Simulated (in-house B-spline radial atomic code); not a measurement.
**Hg⁵⁺: ionisation energy by several methods**

Wanted: one ionisation energy, Hg⁵⁺ to configuration [Xe] 4f14 5d6, up the ladder of functionals.

The numbers are computed with in-house B-spline radial atomic code version 1 (non-relativistic, several functionals, spin-polarised, exact exchange averaged over the configuration; spherical all-electron atom at the radial basis limit), except any that are marked as measured or tabulated.

## 1. What is computed

```
element       : mercury (Z = 80)
charge        : +5
electrons     : 75
configuration : [Xe] 4f14 5d7
nucleus       : point
```

Outer shells as boxes (Hund's rule):

[Xe] 4f14 5d7
```
[Xe] core
4f [↑↓][↑↓][↑↓][↑↓][↑↓][↑↓][↑↓]
5d [↑↓][↑↓][↑ ][↑ ][↑ ]
```

Where spins are not typed, each open shell is filled with up spins first.

## 2. M06-2X, a global hybrid

Settings, as recorded:

```ini
Z = 80
electrons = 75.0
configuration = [Xe] 4f14 5d7
hamiltonian = nr
method = m062x
spin_polarised = True
exact_exchange = averaged over the configuration
```

Launch:

```bash
$ python run_scf.py task.json out
```

One command runs all members of the session, one after another, from task.json.

## 3. LC-ωPBE, a range-separated hybrid

The settings differ from step 2 so:

```diff
@@ -4,3 +4,3 @@
 hamiltonian = nr
-method = m062x
+method = lc_wpbe
 spin_polarised = True
```

## 4. r2SCAN0, a global hybrid

The settings differ from step 3 so:

```diff
@@ -4,3 +4,3 @@
 hamiltonian = nr
-method = lc_wpbe
+method = r2scan0
 spin_polarised = True
```

## 5. HSE06, a range-separated hybrid

The settings differ from step 4 so:

```diff
@@ -4,3 +4,3 @@
 hamiltonian = nr
-method = r2scan0
+method = hse06
 spin_polarised = True
```

## 6. B97-1, a global hybrid

The settings differ from step 5 so:

```diff
@@ -4,3 +4,3 @@
 hamiltonian = nr
-method = hse06
+method = b97_1
 spin_polarised = True
```

## 7. TPSSh, a global hybrid

The settings differ from step 6 so:

```diff
@@ -4,3 +4,3 @@
 hamiltonian = nr
-method = b97_1
+method = tpssh
 spin_polarised = True
```

**Question.** The tabulated ionisation energy is 76.6 ± 0.5 eV (measured; NIST Atomic Spectra Database). What does each method give, and which comes nearest?

As calculated:

| method | rung | total energy (hartree) | ΔSCF (eV) | −ε highest (eV) | ΔSCF less tabulated (eV) |
| --- | --- | --- | --- | --- | --- |
| M06-2X | global hybrid | -18408.4976 | 81.532 | 78.231 (5d down) | +4.932 |
| r2SCAN0 | global hybrid | -18407.0219 | 80.732 | 75.134 (5d down) | +4.132 |
| B97-1 | global hybrid | -18406.6684 | 80.971 | 74.886 (5d down) | +4.371 |
| TPSSh | global hybrid | -18406.1295 | 80.787 | 73.774 (5d down) | +4.187 |
| LC-ωPBE | range-separated hybrid | -18405.8432 | 80.816 | 78.058 (5d down) | +4.216 |
| HSE06 | range-separated hybrid | -18406.1577 | 80.787 | 74.693 (5d down) | +4.187 |

Tables give 76.6 ± 0.5 eV (measured; NIST Atomic Spectra Database) for the ionisation energy. r2SCAN0 misses by +4.132 eV, the least, and M06-2X by +4.932 eV (6.4 %), the most. All methods miss on the same side by much the same amount, which points to something that they share. These runs lack relativity altogether, which can outweigh the gaps between the methods, so the nearest may be so by luck. These runs leave out relativity, which matters at this nuclear charge. Open shells are averaged (over orientations, and over spins where the run is restricted), while tables refer to the lowest levels.

**Sources of the measured values.**

NIST Atomic Spectra Database reports: ionisation energy of Hg⁵⁺ 76.6 ± 0.5 eV.

Run times: 6 timed runs behind this took 0.67 to 2.1 s of wall time each (median 0.91 s), on one thread (processor not recorded).
